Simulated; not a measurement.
# WH (quartet): correlated methods under varied settings, part 2 of 2

Gaussian basis; the settings change from run to run. The steps go on from the part before.

### 6 CCSD(T) on ROHF/def2-mTZVP

The input, in.yaml:

```yaml
crystal:
  periodic: [false, false, false]
  atoms:
    - {symbol: W, position_ang: [0.000000, 0.000000, 0.000000]}
    - {symbol: H, position_ang: [0.000000, 0.000000, 1.684351]}
basis:
  gaussian: {orbitals: def2-mTZVP}
magnetization: {spin_polarized: false, initial_magnetization: 3}
correlation: {method: ccsd_t, electrons: all}
```

Started as:

```console
$ dft run in.yaml --threads 1 --pin off --events-out ev --progress --plain --max-ram 2393MiB
```

The program printed, shortened:

```text
Functional definition: HF
  name "HF"
  cite "Fock, Z. Phys. 61, 126 (1930) doi:10.1007/BF01340294"
  parent pbe
[...]
447 factors; integrals over basis functions are off by at most 1.9e-4 eV
[...]
mean field -1818.44560361 eV, -66.8266433461 hartree, gradient 2.4e-6 eV, S^2 3.750000; 32 other end points of the search recorded, 0 dependent functions left out
[...]
determinant -1818.44560361 eV, -66.8266433461 hartree, with singles and doubles -1824.32093277 eV, -67.0425577101 hartree
determinant -1818.13494940 eV, -66.8152270143 hartree, with singles and doubles -1824.08116539 eV, -67.0337464215 hartree
determinant -1817.40427723 eV, -66.7883753075 hartree, with singles and doubles -1822.71447638 eV, -66.9835215267 hartree
determinant -1817.31844040 eV, -66.7852208621 hartree, with singles and doubles -1822.54413503 eV, -66.9772615976 hartree
[...]
determinant -1815.88886836 eV, -66.7326850586 hartree, with singles and doubles -1821.21866677 eV, -66.9285515375 hartree
determinant -1815.79379026 eV, -66.7291910028 hartree, with singles and doubles -1822.04381478 eV, -66.9588751675 hartree
determinant -1815.48718364 eV, -66.7179234173 hartree, with singles and doubles -1820.90987708 eV, -66.9172037255 hartree
determinant -1818.44560361 eV, -66.8266433461 hartree, with singles and doubles -1824.32445640 eV, -67.0426872010 hartree
determinant -1818.13494940 eV, -66.8152270143 hartree, with singles and doubles -1824.08602576 eV, -67.0339250367 hartree
[...]
unrestricted determinant -1818.91326207 eV, -66.8438294775 hartree, S^2 4.5352
reference -1818.44560361 eV, -66.8266433461 hartree; 9, 6 occupied and 30, 33 virtual orbitals, 447 factors
second order -5.10071683 eV of doubles, -0.07524086 eV of singles
cycle   1  -5.87885284 eV  change   -6.3e-8 eV  update   3.4e-6
perturbative correction -0.20066074 eV, -0.0073741463 hartree
Total energy: -1824.52511720 eV, -67.0500613496 hartree
```

Wall time 13 s (1 thread of Arm Neoverse V1, shared host).

From the report: correlation -6.0795 eV; T1 0.030; largest double amplitude 0.14.

### 7 CCSDT(Q)/def2-SVP

in.yaml, as its differences from that of step 6:

```diff
@@ -6,4 +6,5 @@
 basis:
-  gaussian: {orbitals: def2-mTZVP}
+  gaussian: {orbitals: def2-SVP}
 magnetization: {spin_polarized: false, initial_magnetization: 3}
-correlation: {method: ccsd_t, electrons: all}
+hamiltonian: {xc: {name: r2SCAN}}
+correlation: {method: ccsdt_q, electrons: outside_noble_gas}
```

The command is unchanged.

The program printed, shortened:

```text
Functional definition: r2SCAN
  name "r2SCAN"
  cite "Furness, Kaplan, Ning, Perdew & Sun, J. Phys. Chem. Lett. 11, 8208 (2020) doi:10.1021/acs.jpclett.0c02405"
  cite "Furness, Kaplan, Ning, Perdew & Sun, J. Phys. Chem. Lett. 11, 9248 (2020) doi:10.1021/acs.jpclett.0c03077"
  parent r2scan
[...]
660 factors; integrals over basis functions are off by at most 2.1e-7 eV
[...]
mean field -1837.37942183 eV, -67.5224483318 hartree, gradient 1.5e-6 eV, S^2 3.750000; 15 other end points of the search recorded, 0 dependent functions left out
[...]
unrestricted determinant -1819.28179917 eV, -66.8573729659 hartree, S^2 4.5252
4 core orbitals not correlated: weight in the atoms' cores, before any rotation towards them, 0.999 or more for the frozen orbitals, at most 0.000 for the correlated occupied ones
reference -1818.51287506 eV, -66.8291155261 hartree; 5, 2 occupied and 28, 31 virtual orbitals, 660 factors
second order -3.01021840 eV of doubles, -0.17398392 eV of singles
cycle   1  -3.37728010 eV  change   -1.9e-1 eV  update   7.4e-2
[...]
cycle  32  -3.79960108 eV  change   -1.3e-8 eV  update   1.7e-7
perturbative correction -0.00991757 eV, -0.0003644638 hartree
Total energy: -1822.32239371 eV, -66.9691127543 hartree
```

It took 31 s on 1 thread of Arm Neoverse V1, shared host.

From the report: correlation -3.8095 eV; T1 0.035; largest double amplitude 0.25. The orbitals are Kohn-Sham ones, so correlation energy and T1 don't compare with those on Hartree-Fock orbitals.

### 8 BCCD(T) on UHF/def2-SVP

The input, in.yaml:

```yaml
crystal:
  periodic: [false, false, false]
  atoms:
    - {symbol: W, position_ang: [0.000000, 0.000000, 0.000000]}
    - {symbol: H, position_ang: [0.000000, 0.000000, 1.684351]}
basis:
  gaussian: {orbitals: def2-SVP}
magnetization: {spin_polarized: true, initial_magnetization: 3}
correlation: {method: bccd_t, electrons: all, diis_vectors: 12}
scf: {lower_state_search: off}
output: {forces: true}
```

Launched as before.

The program printed, shortened:

```text
Functional definition: HF
  name "HF"
  cite "Fock, Z. Phys. 61, 126 (1930) doi:10.1007/BF01340294"
  parent pbe
[...]
372 factors; integrals over basis functions are off by at most 1.0e-3 eV
[...]
mean field -1819.28179055 eV, -66.8573726491 hartree, gradient 9.8e-7 eV, S^2 4.525238; 1 other end points of the search recorded, 0 dependent functions left out
reference -1819.28179055 eV, -66.8573726491 hartree; 9, 6 occupied and 28, 31 virtual orbitals, 372 factors
second order -5.92319981 eV of doubles, -0.00000000 eV of singles
cycle   1  -5.99242660 eV  change   -6.9e-2 eV  update   8.0e-2
[...]
cycle  43  -6.32349232 eV  change    1.6e-8 eV  update   6.2e-8
perturbative correction -0.35769003 eV, -0.0131448662 hartree
[...]
the multipliers restart with 30 DIIS vectors
Total energy: -1825.96297290 eV, -67.1029015720 hartree
Atom 0 at     0.000000     0.000000     0.000000 Å, force     0.000000    -0.000000    -0.338014 eV/Å
Atom 1 at     0.000000     0.000000     1.684351 Å, force    -0.000000     0.000000     0.338014 eV/Å
Dipole moment:    -0.007417     0.007418    -0.479975 e Å
Checks for a lower state left out: starts, cluster_reference, orbital_swaps, neighbouring_geometries, increment
```

Run time: 39 s. Hardware: 1 thread of Arm Neoverse V1, shared host.

From the report: ⟨S²⟩ of the determinant 4.525 (pure quartet: 3.75); correlation -6.6812 eV; largest double amplitude 0.15. The determinant is far from a pure spin state, so its energy mixes those of several spin states (harmless only where they are near-degenerate, as at dissociation).

### 9 The runs in one table

 † marks a result that the program doubts.

```
                                                                     level         correlated  functions  energy (eV)    time
CASSCF(3,4)/def2-SVP (excited root 1 of an average, beside a point charge)                            37   -1818.9140  0.84 s
                                                     BCCD on ROHF/def2-SVP            valence         37   -1825.4770   4.7 s
                                                BCCD(T) on UHF/def2-SVPD †            valence         43   -1826.2780    19 s
                                                   CCSDT on UHF/def2-SVP †  outside noble gas         37   -1822.3647    23 s
                                                CCSD(T) on ROHF/def2-mTZVP                all         39   -1824.5251    13 s
                                    CCSDT(Q)/def2-SVP (on r2SCAN orbitals)  outside noble gas         37   -1822.3224    31 s
                                                   BCCD(T) on UHF/def2-SVP                all         37   -1825.9630    39 s
```

### 10 Results

What follows sums up all 2 parts.

| quantity | value |
| --- | --- |
| runs | 7 |
| quickest | CASSCF(3,4)/def2-SVP (excited root 1 of an average, beside a point charge), 0.84 s |
| slowest | BCCD(T) on UHF/def2-SVP, 39 s |

In words: Total energies in different bases, with other cores or another treatment of relativity can't be set against each other. BCCD(T) on UHF/def2-SVP took 46 times as long as CASSCF(3,4)/def2-SVP (excited root 1 of an average, beside a point charge); the jobs differ in more than the method.
